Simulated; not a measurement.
**BiRh: stress in a strained cell**

BiRh is deformed so: zz strain of +1 %. What stress and forces result, by LAPW, PAW and all-electron datasets made for the crystal?

Method: DFT LDA, scalar-relativistic.

## (1) The starting structure

Symmetry: P6_3/mmc, No. 194, hexagonal system. Conventional cell: a = 4.094 Å, b = 4.094 Å, c = 5.663 Å, α = 90.00°, β = 90.00°, γ = 120.00°. Bi (site symmetry -6m2) has 6 Rh at 2.76 Å in its first shell of neighbours. Rh (site symmetry -3m) is surrounded by 6 Bi at 2.76 Å and 2 Rh at 2.83 Å.

Coordinates:

```cif
data_structure
_symmetry_space_group_name_H-M 'P 1'
_symmetry_Int_Tables_number 1
_cell_length_a 4.0940
_cell_length_b 4.0940
_cell_length_c 5.6630
_cell_angle_alpha 90.000
_cell_angle_beta 90.000
_cell_angle_gamma 120.000
_cell_volume 82.20
loop_
_atom_site_label
_atom_site_type_symbol
_atom_site_fract_x
_atom_site_fract_y
_atom_site_fract_z
_atom_site_occupancy
Bi1 Bi 0.33333 0.66667 0.25000 1
Bi2 Bi 0.66667 0.33333 0.75000 1
Rh1 Rh 0.00000 0.00000 0.00000 1
Rh2 Rh 0.00000 0.00000 0.50000 1
```

Atoms are numbered in the order of the input: Bi1, Bi2, Rh3, Rh4.

## (2) After the deformation

Space group P6_3/mmc before, P6_3/mmc after.

## (3) Full-potential LAPW

Input file input.yaml:

```yaml
crystal:
  lattice:
    - [4.0940008647, 0.0, 0.0]
    - [-2.0470004323, 3.5455087519, 0.0]
    - [0.0, 0.0, 5.71963]
  atoms:
    - { symbol: Bi, position: [0.3333333333, 0.6666666667, 0.25] }
    - { symbol: Bi, position: [0.6666666667, 0.3333333333, 0.75] }
    - { symbol: Rh, position: [0.0, 0.0, 0.0] }
    - { symbol: Rh, position: [0.0, 0.0, 0.5] }
kpoints:
  mp_grid: { grid: [12, 12, 7] }
  band_path:
    path:
      - [0.0, 0.0, 0.0]
      - [0.5, 0.0, 0.0]
      - [0.3333333333, 0.3333333333, 0.0]
      - [0.0, 0.0, 0.0]
      - [0.0, 0.0, 0.5]
      - [0.5, 0.0, 0.5]
      - [0.3333333333, 0.3333333333, 0.5]
      - [0.0, 0.0, 0.5]
      - [0.5, 0.0, 0.5]
    npoints: 5
scf:
  occupations: { method: fermi_dirac, width: 0.03 }
hamiltonian:
  xc: lda
  pseudopotentials: { kind: all_electron, lapw: { basis_error: 0.001 } }
output:
  forces: true
  stress: true
  eigenvalues: true
```

Launch:

```console
dft run input.yaml --threads 1 --pin off --max-ram 4096MiB --backend cpu --events-out ev --progress --plain --runs-dir out
```

Standard output (excerpt; [...] marks lines left out):

```text
LAPW: plane waves up to 8.390 Å⁻¹, error target 1.0e-3 eV per atom; small_component_spin mean_spin; Rh in spheres of 1.363 Å, 27 of its electrons in bands, Dirac shells []; Bi in spheres of 1.399 Å, 37 of its electrons in bands, Dirac shells []
[...]
Pseudopotentials: kind: all_electron
Pseudopotential: Bi, LAPW, valence charge 37, Koelling and Harmon's equation, gaussian nucleus
Pseudopotential: Rh, LAPW, valence charge 27, Koelling and Harmon's equation, gaussian nucleus
Functional definition: SPW92
[...]
Crystal: 4 atoms, lattice volume = 83.022 Å³
Basis set: ecut = 268.1809596857441 eV, 819 PW (Γ), exchange–correlation at level 2
Bands: 77, of which v1, the nominal top of the filled ones, is band 64 counted from 1 (63 counted from 0)
Symmetry: 24 space group operations
Space group: P63/mmc (ITA 194), of the structure as read, at distance tolerance 4.4e-5 Å
k-points: 76 of 1008
[...]
SCF iter   1: F=—  HF=-1430918.460059 eV  |F-HF|=—  |Δ(HF+E_count)|=         —  Δρ=2.01e-2  dr2=5.07e-1  ethr=3.96e-4  ⟨swp⟩=2.7  Hψ=35208  notcnv=0
[...]
the basis was enlarged: its passes take 474.7 KiB over the memory plan, 1 of 1 planned eigensolver slots
[...]
SCF iter   7: F=-1430918.054921 eV  HF=-1430918.054921 eV  |F-HF|=1.40e-9  |Δ(HF+E_count)|=   9.31e-8  Δρ=1.12e-5  dr2=7.18e-8  ethr=1.05e-9  ⟨swp⟩=2.0  Hψ=16675  notcnv=0
[...]
NSCF: frozen V_eff on 41 k-points
SCF converged after 7 iterations
Free energy (F): -1430918.054921 eV
[...]
E sigma→0 (E₀):  -1430918.049937 eV
Entropy (-TS):   -0.009967 eV (-2.492 meV/atom)
Fermi energy:    19.653523 eV
[...]
--- Forces (eV/Å), atoms counted from 1 ---
  atom   1  Bi    -0.00000000     0.00000000     0.00000000
  atom   2  Bi     0.00000000     0.00000000     0.00000000
  atom   3  Rh     0.00000000     0.00000000     0.00000000
  atom   4  Rh    -0.00000000     0.00000000     0.00000000
[...]
--- Stress (GPa, compression-positive) ---
       -3.170818       0.000000       0.000000
        0.000000      -3.170818       0.000000
        0.000000       0.000000      -5.607491
  P = ⅓ Tr σ = -3.9830 GPa (-39.830 kbar)
--- Band table (eV; the first three rows and the last of 76) ---
[...]
```

Wall time 60 s (1 thread of Intel Xeon 6975P-C (Granite Rapids), shared host); peak memory 1.1 GiB.

Read from it: pressure -3.98 GPa; no gap.

## (4) Frozen-core PAW

Input file input.yaml:

```yaml
crystal:
  lattice:
    - [4.0940008647, 0.0, 0.0]
    - [-2.0470004323, 3.5455087519, 0.0]
    - [0.0, 0.0, 5.71963]
  atoms:
    - { symbol: Bi, position: [0.3333333333, 0.6666666667, 0.25] }
    - { symbol: Bi, position: [0.6666666667, 0.3333333333, 0.75] }
    - { symbol: Rh, position: [0.0, 0.0, 0.0] }
    - { symbol: Rh, position: [0.0, 0.0, 0.5] }
kpoints:
  mp_grid: { grid: [12, 12, 7] }
scf:
  occupations: { method: fermi_dirac, width: 0.03 }
hamiltonian:
  xc: lda
  pseudopotentials: { kind: paw }
output:
  forces: true
  stress: true
  eigenvalues: true
  efg: { contact_densities: true }
```

Launch:

```console
dft run input.yaml --threads 1 --pin off --max-ram 4096MiB --backend cpu --events-out ev --progress --plain --runs-dir out
```

Standard output (excerpt; [...] marks lines left out):

```text
Rh, Bi: output.efg is read without spin–orbit coupling, which moves field gradients at and beside such atoms by some per cent and up to a factor of two; PAW files take it under magnetization.noncollinear and magnetization.spin_orbit
[...]
Pseudopotentials: kind: paw
Pseudopotential: Bi, paw, valence charge 15, recommended cutoff 420 eV (normal)
Pseudopotential: Rh, paw, valence charge 17, recommended cutoff 420 eV (normal)
[... 1 set-up line as earlier in the session ...]
[...]
Crystal: 4 atoms, lattice volume = 83.022 Å³
Basis set: ecut = 420 eV, 1639 PW (Γ)
Bands: 39, of which v1, the nominal top of the filled ones, is band 32 counted from 1 (31 counted from 0)
[... 2 set-up lines as earlier in the session ...]
k-points: 76 of 1008
[...]
--- Stress (GPa, compression-positive) ---
       -3.197097       0.000000       0.000000
        0.000000      -3.197097       0.000000
        0.000000       0.000000      -5.629548
  P = ⅓ Tr σ = -4.0079 GPa (-40.079 kbar)
--- PAW observables at the nuclei: V_zz in 10²¹ V/m², potentials from the cell's mean, atoms counted from 1 ---
  atom   1  Bi V_zz =   +17.310874   η = 0.0000   by run symmetry: allowed
            electrostatic potential = -17837.248169 V   contact ρ = 17837196.718092 e/Å³
  atom   2  Bi V_zz =   +17.310874   η = 0.0000   by run symmetry: allowed
            electrostatic potential = -17837.248169 V   contact ρ = 17837196.718092 e/Å³
  atom   3  Rh V_zz =    -1.852207   η = 0.0000   by run symmetry: allowed
            electrostatic potential = -7025.886368 V   contact ρ = 786589.972172 e/Å³
  atom   4  Rh V_zz =    -1.852207   η = 0.0000   by run symmetry: allowed
            electrostatic potential = -7025.886368 V   contact ρ = 786589.972172 e/Å³
--- Band table (eV; the first three rows and the last of 76) ---
[...]
```

It took 6.1 s on 1 thread of Intel Xeon 6975P-C (Granite Rapids), shared host; peak memory 0.59 GiB.

In short: pressure -4.01 GPa; no gap; Vzz Bi1 17.31 (η = 0.00), Rh3 -1.85 (η = 0.00) (10²¹ V/m²).

## (5) All-electron PAW on datasets made for the crystal

Changes to input.yaml since step 4:

```diff
@@ -16,3 +16,3 @@
   xc: lda
-  pseudopotentials: { kind: paw }
+  pseudopotentials: { kind: all_electron, datasets: crystal }
 output:
```

Launch:

```console
dft run input.yaml --threads 1 --pin off --max-ram 4096MiB --backend cpu --events-out ev --progress --plain --runs-dir out
```

Standard output (excerpt; [...] marks lines left out):

```text
[...]
Rh, Bi: output.efg is read without spin–orbit coupling, which moves field gradients at and beside such atoms by some per cent and up to a factor of two; PAW files take it under magnetization.noncollinear and magnetization.spin_orbit
[...]
[... 1 set-up line as earlier in the session ...]
Pseudopotential: Bi, paw, valence charge 23, recommended cutoff 280 eV (normal), Koelling and Harmon's equation, gaussian nucleus
Pseudopotential: Rh, paw, valence charge 17, recommended cutoff 280 eV (normal), Koelling and Harmon's equation, gaussian nucleus
[... 1 set-up line as earlier in the session ...]
[...]
Crystal: 4 atoms, lattice volume = 83.022 Å³
Basis set: ecut = 280 eV, 915 PW (Γ)
Bands: 39, of which v1, the nominal top of the filled ones, is band 32 counted from 1 (31 counted from 0)
[... 2 set-up lines as earlier in the session ...]
[...]
       -3.171644       0.000000       0.000000
        0.000000      -3.171644       0.000000
        0.000000       0.000000      -5.608631
  P = ⅓ Tr σ = -3.9840 GPa (-39.840 kbar)
  It holds what live shells' own plane waves past their cutoff add
--- PAW observables at the nuclei: V_zz in 10²¹ V/m², potentials from the cell's mean, atoms counted from 1 ---
  atom   1  Bi V_zz =   +17.205810   η = 0.0000   by run symmetry: allowed
            electrostatic potential = -17830.202686 V   contact ρ = 17824022.617097 e/Å³
  atom   2  Bi V_zz =   +17.205810   η = 0.0000   by run symmetry: allowed
            electrostatic potential = -17830.202686 V   contact ρ = 17824022.617097 e/Å³
  atom   3  Rh V_zz =    -1.956306   η = 0.0000   by run symmetry: allowed
            electrostatic potential = -7021.732320 V   contact ρ = 786602.077074 e/Å³
  atom   4  Rh V_zz =    -1.956306   η = 0.0000   by run symmetry: allowed
            electrostatic potential = -7021.732320 V   contact ρ = 786602.077074 e/Å³
--- Band table (eV; the first three rows and the last of 76) ---
[...]
```

Run time: 37 s. Hardware: 1 thread of Intel Xeon 6975P-C (Granite Rapids), shared host; peak memory 1.6 GiB.

This run gives: pressure -3.98 GPa; no gap; Vzz Bi1 17.21 (η = 0.00), Rh3 -1.96 (η = 0.00) (10²¹ V/m²).

## (6) Side by side

Stress (GPa, compression positive):

| method | xx | yy | zz | yz | xz | xy |
| --- | --- | --- | --- | --- | --- | --- |
| LAPW | -3.17 | -3.17 | -5.61 | 0.00 | 0.00 | 0.00 |
| PAW | -3.20 | -3.20 | -5.63 | 0.00 | 0.00 | 0.00 |
| crystal datasets | -3.17 | -3.17 | -5.61 | 0.00 | 0.00 | 0.00 |

| method | pressure (GPa) | Vzz Bi1 (10²¹ V/m²) | Vzz Rh3 (10²¹ V/m²) | SCF cycles, by the record's count |
| --- | --- | --- | --- | --- |
| LAPW | -3.98 | – | – | 7 |
| PAW | -4.01 | 17.31 | -1.85 | 6 |
| crystal datasets | -3.98 | 17.21 | -1.96 | 10 |

## (7) Summary of results

| quantity | value |
| --- | --- |
| pressure | LAPW -3.98, PAW -4.01, crystal datasets -3.98 GPa |
| largest shear or deviatoric stress (LAPW) | 1.62 GPa |

In words: The largest part of the stress beyond the pressure is 1.62 GPa in size, in the zz component; the atoms are carried along and not relaxed. No run of the undeformed cell stands beside it, so pressure and stress hold what the given cell had before the change, as far as its symmetry allows. PAW: stress within 0.03 GPa of LAPW. Crystal datasets: stress within 0.01 GPa of LAPW. Spin-orbit coupling is left out, though the cell holds Bi; in elements this heavy it can shift bands and gaps by tenths of an eV.
